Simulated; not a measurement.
**ThGe2 (Cmmm): an atom of Th hops into a vacancy**

Aim: the barrier for Th11 to jump 4.26 Å into the empty Th site beside it, in a 2×1×1 supercell of ThGe2 (Cmmm) with one Th atom removed. Both ends are relaxed, then joined by a climbing-image band.

Method: DFT PBE, scalar-relativistic, plane waves, PAW.

6 further runs of the same task are left out: 6 set aside as unsound or not needed.

### Step 1. Starting point

The cell holds 11 atoms (Ge8Th3): a = 17.193 Å, b = 8.597 Å, c = 4.174 Å, α = 90.00°, β = 90.00°, γ = 152.66°.

The empty site lies at (2.03, -10.66, 0.00) Å, and Th11 starts at (4.06, -14.40, 0.00) Å.

Structure file:

```xyz
11
Lattice="4.0638 -16.7059 0.0000 2.0319 8.3530 0.0000 0.0000 0.0000 4.1743" Properties=species:S:1:pos:R:3 pbc="T T T"
Ge    2.0319    3.3667    2.0872
Ge    2.0319   -3.3667    2.0872
Ge    2.0319    0.0000    0.0000
Ge    0.0000    0.0000    2.0872
Th    2.0319    6.0503    0.0000
Th    2.0319   -6.0503    0.0000
Ge    4.0638   -4.9863    2.0872
Ge    4.0638  -11.7196    2.0872
Ge    4.0638   -8.3530    0.0000
Ge    2.0319   -8.3530    2.0872
Th    4.0638  -14.4033    0.0000
```

The cell is a 2×1×1 repeat of the one that an earlier session relaxed at this level (23.616 Å³/atom, 0.00 GPa).

### Step 2. The supercell without the vacancy, for reference

Contents of input.yaml:

```yaml
crystal:
  lattice:
    - [4.063847597, -16.7059049662, 0.0]
    - [2.0319237985, 8.3529524831, 0.0]
    - [0.0, 0.0, 4.1743330779]
  atoms:
    - { symbol: Ge, position: [0.1492363427, 0.7015273147, 0.5] }
    - { symbol: Ge, position: [0.3507636574, 0.2984726853, 0.5] }
    - { symbol: Ge, position: [0.25, 0.5, 0.0] }
    - { symbol: Ge, position: [0.0, 0.0, 0.5] }
    - { symbol: Th, position: [0.0689164942, 0.8621670115, 0.0] }
    - { symbol: Th, position: [0.4310835058, 0.1378329885, 0.0] }
    - { symbol: Ge, position: [0.6492363427, 0.7015273147, 0.5] }
    - { symbol: Ge, position: [0.8507636573, 0.2984726853, 0.5] }
    - { symbol: Ge, position: [0.75, 0.5, 0.0] }
    - { symbol: Ge, position: [0.5, 0.0, 0.5] }
    - { symbol: Th, position: [0.5689164942, 0.8621670115, 0.0] }
    - { symbol: Th, position: [0.9310835058, 0.1378329885, 0.0] }
basis:
  ecutwfc: 420
  ecutrho_ratio: 4
kpoints:
  mp_grid: { grid: [2, 4, 4] }
hamiltonian:
  xc: pbe
scf:
  occupations: { method: gaussian, width: 0.05 }
output:
  forces: true
  stress: true
  eigenvalues: true
```

The run is started by

```bash
dft run input.yaml --threads 8 --pin off --max-ram 12288MiB --backend cpu --events-out ev --progress --plain --runs-dir out
```

Output, cut to the lines that bear on the results:

```text
Warning: RAYON_NUM_THREADS=8 ignored (pool sized by the plan → 8); use --threads N
[...]
Pseudopotentials: kind: paw
Pseudopotential: Ge, paw, valence charge 14, recommended cutoff 420 eV (normal), Ge.paw
Pseudopotential: Th, paw, valence charge 12, recommended cutoff 420 eV (normal), Th.paw
Functional definition: PBE
[...]
Crystal: 12 atoms, lattice volume = 283.397 Å³
Basis set: ecut = 420 eV, 5525 PW (Γ), FFT grids on a1+2a2, a2, a3, exchange–correlation on 120×120×60 points (8 copies of the dense FFT grid, shifted against one another)
Bands: 96, of which v1, the nominal top of the filled ones, is band 80 counted from 1 (79 counted from 0)
Symmetry: 8 space group operations
Space group: Cmmm (ITA 65), of the structure as read, at distance tolerance 6.6e-5 Å
k-points: 18 of 32
[...]
SCF iter   1: F=—  HF=-87302.216393 eV  |F-HF|=—  |Δ(HF+E_count)|=         —  Δρ=4.83e-3  dr2=9.15e-2  ethr=1.77e-3  ⟨swp⟩=5.3  Hψ=6203  notcnv=0  defer=2
[...]
SCF iter   8: F=-87302.213970 eV  HF=-87302.213970 eV  |F-HF|=1.49e-8  |Δ(HF+E_count)|=   4.11e-8  Δρ=2.26e-6  dr2=2.24e-8  ethr=6.25e-11  ⟨swp⟩=12.2  Hψ=6761  notcnv=0
[...]
SCF converged after 8 iterations
Free energy (F): -87302.213970 eV
[...]
E sigma→0 (E₀):  -87302.210259 eV
Entropy (-TS):   -0.007423 eV (-0.619 meV/atom)
Fermi energy:    12.689050 eV
[...]
--- Forces (eV/Å), atoms counted from 1 ---
  atom   1  Ge    -0.00000001    -0.01890310     0.00000000
  atom   2  Ge     0.00000001     0.01890310     0.00000000
  atom   3  Ge     0.00000000     0.00000000     0.00000000
  atom   4  Ge     0.00000000     0.00000000     0.00000000
  atom   5  Th     0.00000026    -0.09484734     0.00000000
  atom   6  Th    -0.00000026     0.09484734     0.00000000
  atom   7  Ge    -0.00000001    -0.01890310     0.00000000
  atom   8  Ge     0.00000001     0.01890310     0.00000000
[...]
--- Stress (GPa, compression-positive) ---
        0.318674      -0.000000       0.000000
       -0.000000      -1.285996       0.000000
        0.000000       0.000000       0.665700
  P = ⅓ Tr σ = -0.1005 GPa (-1.005 kbar)
--- Band table (eV; the first three rows and the last of 18) ---
[...]
```

It took 5.6 s on 8 threads of Arm Neoverse V1, shared host; peak memory 1.7 GiB.

In short: volume 23.616 Å³/atom, pressure -0.10 GPa, a metal on this mesh.

### Step 3. Relaxing the first end

input.yaml: that of step 2 with these lines changed.

```diff
@@ -16,3 +16,2 @@
     - { symbol: Ge, position: [0.5, 0.0, 0.5] }
-    - { symbol: Th, position: [0.5689164942, 0.8621670115, 0.0] }
     - { symbol: Th, position: [0.9310835058, 0.1378329885, 0.0] }
@@ -31 +30,4 @@
   eigenvalues: true
+relax:
+  f_tol: 0.03
+  max_steps: 30
```

The run is started by

```bash
dft run input.yaml --threads 8 --pin off --max-ram 12288MiB --backend cpu --events-out ev --progress --plain --runs-dir out
```

Output, cut to the lines that bear on the results:

```text
Warning: output.stress: scf.convergence.dr2_threshold = 1e-7 eV (the SCF's general default) is looser than the 1.1e-9 eV advised for a printed stress (1e-10 eV for each atom of the cell: 11). What an SCF threshold leaves in a stress goes as its square root, and in the free energy as the [...]
Warning: RAYON_NUM_THREADS=8 ignored (pool sized by the plan → 8); use --threads N
[...]
[... 4 set-up lines as earlier in the session ...]
[...]
Crystal: 11 atoms, lattice volume = 283.397 Å³
Basis set: ecut = 420 eV, 5525 PW (Γ), FFT grids on a1+2a2, a2, a3, exchange–correlation on 120×120×60 points (8 copies of the dense FFT grid, shifted against one another)
Bands: 89, of which v1, the nominal top of the filled ones, is band 74 counted from 1 (73 counted from 0)
Symmetry: 2 space group operations
Space group: Pm (ITA 6), of the structure as read, at distance tolerance 6.6e-5 Å
k-points: 18 of 32 (time reversal used)
[...]
SCF iter   1: F=—  HF=-74063.973444 eV  |F-HF|=—  |Δ(HF+E_count)|=         —  Δρ=5.13e-3  dr2=1.79e-1  ethr=1.77e-3  ⟨swp⟩=5.3  Hψ=5640  notcnv=0  defer=7
[...]
relax step   1: F+E_penalty+E_count = -74063.96383920 eV  Δ(F+E_penalty+E_count) = +0.000e0 eV  max|allowed force component| = 4.862e-1 eV/Å  Δτ_max = 0.0000 Å  (6 SCF iters, dr2 threshold 2.25e-5 eV, accepted)
[...]
relax step   7: F+E_penalty+E_count = -74064.23742287 eV  Δ(F+E_penalty+E_count) = -1.930e-2 eV  max|allowed force component| = 1.590e-1 eV/Å  Δτ_max = 0.2000 Å  (5 SCF iters, dr2 threshold 6.75e-5 eV, accepted)
[...]
relax step   8: F+E_penalty+E_count = -74064.25771202 eV  Δ(F+E_penalty+E_count) = -2.029e-2 eV  max|allowed force component| = 1.346e-1 eV/Å  Δτ_max = 0.2000 Å  (6 SCF iters, dr2 threshold 8.62e-6 eV, accepted)
[...]
SCF iter   2: F=—  HF=-74064.268491 eV  |F-HF|=—  |Δ(HF+E_count)|=   1.52e-3  Δρ=1.81e-3  dr2=5.70e-2  ethr=3.29e-5  ⟨swp⟩=2.9  Hψ=3396  notcnv=0  defer=167
```

### Step 4. The log goes on: one Th removed, atoms relaxed

Output, continued, cut to the lines that bear on the results:

```text
SCF iter   3: F=—  HF=-74064.259572 eV  |F-HF|=—  |Δ(HF+E_count)|=   8.92e-3  Δρ=5.07e-4  dr2=2.97e-3  ethr=3.29e-5  ⟨swp⟩=2.2  Hψ=1919  notcnv=0  defer=167
[...]
relax step   9: F+E_penalty+E_count = -74064.25923080 eV  Δ(F+E_penalty+E_count) = -1.519e-3 eV  max|allowed force component| = 2.013e-1 eV/Å  Δτ_max = 0.0742 Å  (6 SCF iters, dr2 threshold 6.17e-6 eV, accepted)
[...]
relax step  12: F+E_penalty+E_count = -74064.27147074 eV  Δ(F+E_penalty+E_count) = -1.373e-3 eV  max|allowed force component| = 8.909e-3 eV/Å  Δτ_max = 0.0147 Å  (5 SCF iters, dr2 threshold 1.88e-6 eV, accepted)
[...]
relax step  13: F+E_penalty+E_count = -74064.27147145 eV  Δ(F+E_penalty+E_count) = -7.106e-7 eV  max|allowed force component| = 8.838e-3 eV/Å  Δτ_max = 0.0000 Å  (4 SCF iters, accepted)
SCF converged after 4 iterations
Free energy (F): -74064.271471 eV
[...]
E sigma→0 (E₀):  -74064.269296 eV
[...]
--- Relaxed structure (13 steps of the walk, 13 accepted, 0 SCFs on fresh bases) ---
  F+E_penalty+E_count = -74064.27147145 eV   max|allowed force component| = 8.838e-3 eV/Å
  atoms:
    - { symbol: Ge, position: [0.16550915379865427, 0.73145810714181, 0.5] }
    - { symbol: Ge, position: [0.36856645109470093, 0.3357619955235197, 0.5] }
    - { symbol: Ge, position: [0.279919221612429, 0.5261727511110563, 0.0] }
    - { symbol: Ge, position: [-0.04135734417537405, -0.09489349041854642, 0.5] }
    - { symbol: Th, position: [0.07884891012028544, 0.8713138793914658, 0.0] }
    - { symbol: Th, position: [0.4515902590058905, 0.19744852731873774, 0.0] }
    - { symbol: Ge, position: [0.670189494565091, 0.7457870433759631, 0.5] }
    - { symbol: Ge, position: [0.8612413692083984, 0.3154806483575676, 0.5] }
    - { symbol: Ge, position: [0.7502425729017423, 0.4891023846435516, 0.0] }
    - { symbol: Ge, position: [0.39507968128899995, -0.14516875470451457, 0.5] }
    - { symbol: Th, position: [0.9512537364791815, 0.16536989675938807, 0.0] }
```

Run time: 83 s. Hardware: 8 threads of Arm Neoverse V1, shared host; peak memory 1.4 GiB.

The steps of the relaxation:

```
step  energy from step 1 (eV/cell)  largest force component (eV/Å)
   1                        0.0000                          0.4862
   2                       -0.1453                          0.3199
   3                       -0.1892                          0.0798
   4                       -0.2012                          0.2169
   5                       -0.2226                          0.2068
   6                       -0.2543                          0.2724
   7                       -0.2736                          0.1590
   8                       -0.2939                          0.1346
   9                       -0.2954                          0.2013
  10                       -0.3044                          0.0833
  11                       -0.3063                          0.1048
  12                       -0.3076                          0.0089
  13                       -0.3076                          0.0088
```

Step 1 is the start. Step 13 solves the same geometry again.

The atom that moved most is Ge10, by 0.90 Å.

### Step 5. Relaxing the second end

Th11 now sits on the site that was empty.

input.yaml: that of step 3 with these lines changed.

```diff
@@ -16,3 +16,3 @@
     - { symbol: Ge, position: [0.5, 0.0, 0.5] }
-    - { symbol: Th, position: [0.9310835058, 0.1378329885, 0.0] }
+    - { symbol: Th, position: [0.5689164942, -0.1378329885, 0.0] }
 basis:
```

The run is started by

```bash
dft run input.yaml --threads 8 --pin off --max-ram 12288MiB --backend cpu --events-out ev --progress --plain --runs-dir out
```

Output, cut to the lines that bear on the results:

```text
Warning: output.stress: scf.convergence.dr2_threshold = 1e-7 eV (the SCF's general default) is looser than the 1.1e-9 eV advised for a printed stress (1e-10 eV for each atom of the cell: 11). What an SCF threshold leaves in a stress goes as its square root, and in the free energy as the [...]
Warning: RAYON_NUM_THREADS=8 ignored (pool sized by the plan → 8); use --threads N
[...]
[... 4 set-up lines as earlier in the session ...]
[...]
Crystal: 11 atoms, lattice volume = 283.397 Å³
Basis set: ecut = 420 eV, 5525 PW (Γ), FFT grids on a1+2a2, a2, a3, exchange–correlation on 120×120×60 points (8 copies of the dense FFT grid, shifted against one another)
Bands: 89, of which v1, the nominal top of the filled ones, is band 74 counted from 1 (73 counted from 0)
[... 2 set-up lines as earlier in the session ...]
k-points: 18 of 32 (time reversal used)
[...]
SCF iter   1: F=—  HF=-74063.973312 eV  |F-HF|=—  |Δ(HF+E_count)|=         —  Δρ=5.13e-3  dr2=1.79e-1  ethr=1.77e-3  ⟨swp⟩=5.2  Hψ=5617  notcnv=0  defer=5
[...]
relax step   1: F+E_penalty+E_count = -74063.96383920 eV  Δ(F+E_penalty+E_count) = +0.000e0 eV  max|allowed force component| = 4.862e-1 eV/Å  Δτ_max = 0.0000 Å  (6 SCF iters, dr2 threshold 2.25e-5 eV, accepted)
[...]
relax step   7: F+E_penalty+E_count = -74064.23743079 eV  Δ(F+E_penalty+E_count) = -1.931e-2 eV  max|allowed force component| = 1.589e-1 eV/Å  Δτ_max = 0.2000 Å  (5 SCF iters, dr2 threshold 6.75e-5 eV, accepted)
[...]
relax step   8: F+E_penalty+E_count = -74064.25771680 eV  Δ(F+E_penalty+E_count) = -2.029e-2 eV  max|allowed force component| = 1.346e-1 eV/Å  Δτ_max = 0.2000 Å  (6 SCF iters, dr2 threshold 8.60e-6 eV, accepted)
[...]
SCF iter   2: F=—  HF=-74064.268497 eV  |F-HF|=—  |Δ(HF+E_count)|=   1.52e-3  Δρ=1.81e-3  dr2=5.70e-2  ethr=3.29e-5  ⟨swp⟩=2.9  Hψ=3467  notcnv=0  defer=167
```

### Step 6. More of the same log: one Th removed and a neighbour moved into its place, atoms relaxed

Output, continued, cut to the lines that bear on the results:

```text
SCF iter   3: F=—  HF=-74064.259585 eV  |F-HF|=—  |Δ(HF+E_count)|=   8.91e-3  Δρ=5.07e-4  dr2=2.97e-3  ethr=3.29e-5  ⟨swp⟩=2.2  Hψ=1919  notcnv=0  defer=167
[...]
relax step   9: F+E_penalty+E_count = -74064.25924342 eV  Δ(F+E_penalty+E_count) = -1.527e-3 eV  max|allowed force component| = 2.012e-1 eV/Å  Δτ_max = 0.0742 Å  (6 SCF iters, dr2 threshold 6.17e-6 eV, accepted)
[...]
relax step  12: F+E_penalty+E_count = -74064.27147075 eV  Δ(F+E_penalty+E_count) = -1.374e-3 eV  max|allowed force component| = 8.901e-3 eV/Å  Δτ_max = 0.0147 Å  (5 SCF iters, dr2 threshold 1.88e-6 eV, accepted)
[...]
relax step  13: F+E_penalty+E_count = -74064.27147146 eV  Δ(F+E_penalty+E_count) = -7.104e-7 eV  max|allowed force component| = 8.830e-3 eV/Å  Δτ_max = 0.0000 Å  (4 SCF iters, accepted)
SCF converged after 4 iterations
Free energy (F): -74064.271471 eV
[...]
E sigma→0 (E₀):  -74064.269296 eV
[...]
--- Relaxed structure (13 steps of the walk, 13 accepted, 0 SCFs on fresh bases) ---
  F+E_penalty+E_count = -74064.27147146 eV   max|allowed force component| = 8.830e-3 eV/Å
  atoms:
    - { symbol: Ge, position: [0.1314335412023951, 0.6642382441301015, 0.5] }
    - { symbol: Ge, position: [0.334490918727317, 0.26854214483223426, 0.5] }
    - { symbol: Ge, position: [0.2200811694718735, 0.47382764669092337, 0.0] }
    - { symbol: Ge, position: [0.10491955314155406, 0.14516786579207994, 0.5] }
    - { symbol: Th, position: [0.04840934917680012, 0.8025510879295159, 0.0] }
    - { symbol: Th, position: [0.42115106049162565, 0.1286859204812959, 0.0] }
    - { symbol: Ge, position: [0.6387587621669302, 0.6845192051711624, 0.5] }
    - { symbol: Ge, position: [0.8298106823999647, 0.25421280400688784, 0.5] }
    - { symbol: Ge, position: [0.7497574372086021, 0.5108978223209781, 0.0] }
    - { symbol: Ge, position: [0.541357496938478, 0.09489369525644509, 0.5] }
    - { symbol: Th, position: [0.5487465233744597, -0.16536942511162478, 0.0] }
```

Wall time 84 s (8 threads of Arm Neoverse V1, shared host); peak memory 1.4 GiB.

Relaxation path:

```
step  energy from step 1 (eV/cell)  largest force component (eV/Å)
   1                        0.0000                          0.4862
   2                       -0.1453                          0.3199
   3                       -0.1892                          0.0798
   4                       -0.2012                          0.2169
   5                       -0.2226                          0.2068
   6                       -0.2543                          0.2725
   7                       -0.2736                          0.1589
   8                       -0.2939                          0.1346
   9                       -0.2954                          0.2012
  10                       -0.3044                          0.0832
  11                       -0.3063                          0.1049
  12                       -0.3076                          0.0089
  13                       -0.3076                          0.0088
```

Step 1 is the start. Step 13 solves the same geometry again.

The atom that moved most is Ge4, by 0.90 Å.

(Continued in part 2 of 2.)
